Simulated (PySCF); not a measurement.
**From one method to the next for LiIn**

Starting from one script, swap the method and compare what comes out for LiIn.

Method: method and basis as typed in the scripts; program: PySCF 2.14.0.

4 further runs of the same task are left out: 2 for a known fault of the program, 2 that didn't finish.

### Step 1. Where the work starts

LiIn: 2 atoms, charge 0, spin multiplicity 1.

Bond lengths: Li1–In2 2.541 Å.

### Step 2. The run that the others are compared with

Contents of input.py:

```python
from pyscf import gto, dft

mol = gto.M(
    atom='Li 0 0 0; In 0 0 2.541',
    basis='sbkjc',
    ecp={'Li': 'sbkjc', 'In': 'sbkjc'},
    charge=0,
    spin=0,
    verbose=4,
)
mf = dft.RKS(mol, xc='pw91')
mf.kernel()
mf.stability(internal=True, external=True)
mf.dip_moment()
print('orbital energies (hartree):', mf.mo_energy[..., max(0, mol.nelec[1]-3):mol.nelec[0]+3].round(4))
```

Started as:

```
$ OMP_NUM_THREADS=1 python input.py
```

The log of the run (excerpt; [...] marks lines left out):

```text
[lines on the frontier levels of each cycle are left out]
PySCF version 2.14.0

[INPUT] verbose = 4
[INPUT] num. atoms = 2
[INPUT] num. electrons = 22
[INPUT] charge = 0
[INPUT] spin (= nelec alpha-beta = 2S) = 0
[INPUT] symmetry False subgroup None
[INPUT] Mole.unit = angstrom
[INPUT] Symbol           X                Y                Z      unit          X                Y                Z       unit  Magmom
[INPUT]  1 Li     0.000000000000   0.000000000000   0.000000000000 AA    0.000000000000   0.000000000000   0.000000000000 Bohr   0.0
[INPUT]  2 In     0.000000000000   0.000000000000   2.541000000000 AA    0.000000000000   0.000000000000   4.801794082520 Bohr   0.0

nuclear repulsion = 4.37336537950413
number of shells = 15
number of NR pGTOs = 73
number of NR cGTOs = 39
basis = sbkjc
ecp = {'Li': 'sbkjc', 'In': 'sbkjc'}

******** <class 'pyscf.dft.rks.RKS'> ********
method = RKS
initial guess = minao
damping factor = 0
level_shift factor = 0
DIIS = <class 'pyscf.scf.diis.CDIIS'>
diis_start_cycle = 1
diis_space = 8
diis_damp = 0
SCF conv_tol = 1e-09
SCF conv_tol_grad = None
SCF max_cycles = 50
direct_scf = True
direct_scf_tol = 1e-13
XC library pyscf.dft.libxc version 7.0.0
    S. Lehtola, C. Steigemann, M. J.T. Oliveira, and M. A.L. Marques.,  SoftwareX 7, 1–5 (2018)
XC functionals = pw91
    J. P. Perdew. In P. Ziesche and H. Eschrig, editors, Proceedings of the 75. WE-Heraeus-Seminar and 21st Annual International Symposium on Electronic Structure of Solids, 11. Berlin, 1991. Akademie Verlag.
    J. P. Perdew, J. A. Chevary, S. H. Vosko, K. A. Jackson, M. R. Pederson, D. J. Singh, and C. Fiolhais.,  Phys. Rev. B 46, 6671 (1992)
    J. P. Perdew, J. A. Chevary, S. H. Vosko, K. A. Jackson, M. R. Pederson, D. J. Singh, and C. Fiolhais.,  Phys. Rev. B 48, 4978 (1993)
    J. P. Perdew. In P. Ziesche and H. Eschrig, editors, Proceedings of the 75. WE-Heraeus-Seminar and 21st Annual International Symposium on Electronic Structure of Solids, 11. Berlin, 1991. Akademie Verlag.
    J. P. Perdew, J. A. Chevary, S. H. Vosko, K. A. Jackson, M. R. Pederson, D. J. Singh, and C. Fiolhais.,  Phys. Rev. B 46, 6671 (1992)
    J. P. Perdew, J. A. Chevary, S. H. Vosko, K. A. Jackson, M. R. Pederson, D. J. Singh, and C. Fiolhais.,  Phys. Rev. B 48, 4978 (1993)
radial grids:
    Treutler-Ahlrichs [JCP 102, 346 (1995); DOI:10.1063/1.469408] (M4) radial grids

becke partition: Becke, JCP 88, 2547 (1988); DOI:10.1063/1.454033
pruning grids: <function nwchem_prune>
grids dens level: 3
symmetrized grids: False
atomic radii adjust function: <function treutler_atomic_radii_adjust>
small_rho_cutoff = 0
Set gradient conv threshold to 3.16228e-05
Initial guess from minao.
tot grids = 35600
init E= -158.656216065432
cycle= 1 E= -152.446840329226  delta_E= 6.21  |g|= 10.4  |ddm|= 8.92

cycle= 2 E= -177.258991657334  delta_E= -24.8  |g|= 8.77  |ddm|= 15.6

cycle= 3 E= -187.965311396534  delta_E= -10.7  |g|= 2.65  |ddm|= 10.6
cycle= 4 E= -189.326715038564  delta_E= -1.36  |g|= 0.181  |ddm|= 5.81
cycle= 5 E= -189.36344440648  delta_E= -0.0367  |g|= 0.206  |ddm|= 2.02
cycle= 6 E= -189.399672799002  delta_E= -0.0362  |g|= 0.109  |ddm|= 1.04
cycle= 7 E= -189.409341630379  delta_E= -0.00967  |g|= 0.0362  |ddm|= 0.49
cycle= 8 E= -189.410400603224  delta_E= -0.00106  |g|= 0.0114  |ddm|= 0.0915
cycle= 9 E= -189.410595460001  delta_E= -0.000195  |g|= 0.00321  |ddm|= 0.068
cycle= 10 E= -189.410608507888  delta_E= -1.3e-05  |g|= 0.000429  |ddm|= 0.0125
cycle= 11 E= -189.410608599016  delta_E= -9.11e-08  |g|= 8.32e-05  |ddm|= 0.00142
cycle= 12 E= -189.410608610235  delta_E= -1.12e-08  |g|= 1.18e-05  |ddm|= 0.0005
cycle= 13 E= -189.41060861037  delta_E= -1.35e-10  |g|= 4.95e-07  |ddm|= 5.45e-05
Extra cycle  E= -189.41060861037  delta_E= 3.41e-13  |g|= 6.32e-07  |ddm|= 6.58e-06
converged SCF energy = -189.41060861037
rhf_internal: lowest eigs of H = [0.13638687 0.13639211 0.42019032]
<class 'pyscf.dft.rks.RKS'> wavefunction is stable in the internal stability analysis
rhf_real2complex: lowest eigs of H = [7.13665758e-19 1.35484811e-02 2.44734150e-02]
<class 'pyscf.dft.rks.RKS'> wavefunction is stable in the real -> complex stability analysis
rhf_external: lowest eigs of H = [-0.0195835  -0.01958349  0.00661912]
<class 'pyscf.dft.rks.RKS'> wavefunction has an RHF/RKS -> UHF/UKS instability
Dipole moment(X, Y, Z, Debye): -0.00000,  0.00000, -0.91454
orbital energies (hartree): [-0.6567 -0.2947 -0.1043 -0.0908 -0.0908 -0.0519]
```

Wall time 7.1 s (1 thread of Arm Neoverse N1, shared host); peak memory 0.22 GiB.

It gives: E(SCF) = -189.410609 Eh, 13 cycles, μ = 0.91 D, internal stable; real -> complex stable; RHF/RKS -> UHF/UKS unstable.

The bond length is a typed value, not an optimised one.

### Step 3. R2scan

Run 1 changes functional: pw91 → r2scan.

input.py: that of step 2 with these lines changed.

```diff
@@ -10,3 +10,3 @@
 )
-mf = dft.RKS(mol, xc='pw91')
+mf = dft.RKS(mol, xc='r2scan')
 mf.kernel()
```

Started as:

```
$ OMP_NUM_THREADS=1 python input.py
```

The log of the run (excerpt; [...] marks lines left out):

```text
[lines on the frontier levels of each cycle are left out]
[... 36 set-up lines left out, the same as in an earlier log ...]
XC functionals = r2scan
    J. W. Furness, A. D. Kaplan, J. Ning, J. P. Perdew, and J. Sun.,  J. Phys. Chem. Lett. 11, 8208-8215 (2020)
    J. W. Furness, A. D. Kaplan, J. Ning, J. P. Perdew, and J. Sun.,  J. Phys. Chem. Lett. 11, 9248-9248 (2020)
    J. W. Furness, A. D. Kaplan, J. Ning, J. P. Perdew, and J. Sun.,  J. Phys. Chem. Lett. 11, 8208-8215 (2020)
    J. W. Furness, A. D. Kaplan, J. Ning, J. P. Perdew, and J. Sun.,  J. Phys. Chem. Lett. 11, 9248-9248 (2020)
[... 12 set-up lines left out, the same as in an earlier log ...]
init E= -158.718576256434
cycle= 1 E= -153.557439665562  delta_E= 5.16  |g|= 9.96  |ddm|= 8.73

cycle= 2 E= -178.041019443519  delta_E= -24.5  |g|= 8.57  |ddm|= 15.2
cycle= 3 E= -187.862595437803  delta_E= -9.82  |g|= 2.81  |ddm|=   10
cycle= 4 E= -189.261086237664  delta_E= -1.4  |g|= 0.376  |ddm|= 5.56
cycle= 5 E= -189.348856506787  delta_E= -0.0878  |g|= 0.21  |ddm|= 2.05
cycle= 6 E= -189.376369507207  delta_E= -0.0275  |g|= 0.147  |ddm|= 1.11
cycle= 7 E= -189.393850093706  delta_E= -0.0175  |g|= 0.0283  |ddm|= 0.484
cycle= 8 E= -189.394142820529  delta_E= -0.000293  |g|= 0.0129  |ddm|= 0.152
cycle= 9 E= -189.394348996113  delta_E= -0.000206  |g|= 0.00441  |ddm|= 0.0718
cycle= 10 E= -189.394369211771  delta_E= -2.02e-05  |g|= 0.000848  |ddm|= 0.015
cycle= 11 E= -189.394370604404  delta_E= -1.39e-06  |g|= 0.000255  |ddm|= 0.0064
cycle= 12 E= -189.394370669127  delta_E= -6.47e-08  |g|= 1.96e-05  |ddm|= 0.0013
cycle= 13 E= -189.394370670041  delta_E= -9.15e-10  |g|= 3.34e-06  |ddm|= 0.000212
Extra cycle  E= -189.39437067005  delta_E= -8.41e-12  |g|= 3.38e-06  |ddm|= 2.76e-05
converged SCF energy = -189.39437067005
rhf_internal: lowest eigs of H = [0.13892584 0.13893148 0.4272779 ]
<class 'pyscf.dft.rks.RKS'> wavefunction is stable in the internal stability analysis

WARN: QR decomposition removed 1 vectors.

rhf_real2complex: lowest eigs of H = [0.02457381 0.02457381 0.06280517]
<class 'pyscf.dft.rks.RKS'> wavefunction is stable in the real -> complex stability analysis
rhf_external: lowest eigs of H = [-0.03203231 -0.03203202 -0.00502243]
<class 'pyscf.dft.rks.RKS'> wavefunction has an RHF/RKS -> UHF/UKS instability
Dipole moment(X, Y, Z, Debye):  0.00000,  0.00000, -1.37264
orbital energies (hartree): [-0.6726 -0.2983 -0.1061 -0.0816 -0.0816 -0.0433]
```

It took 14 s on 1 thread of Arm Neoverse N1, shared host; peak memory 0.24 GiB.

This run: E(SCF) = -189.394371 Eh, 13 cycles, μ = 1.37 D, internal stable; real -> complex stable; RHF/RKS -> UHF/UKS unstable.

[end of part 1 of 2]
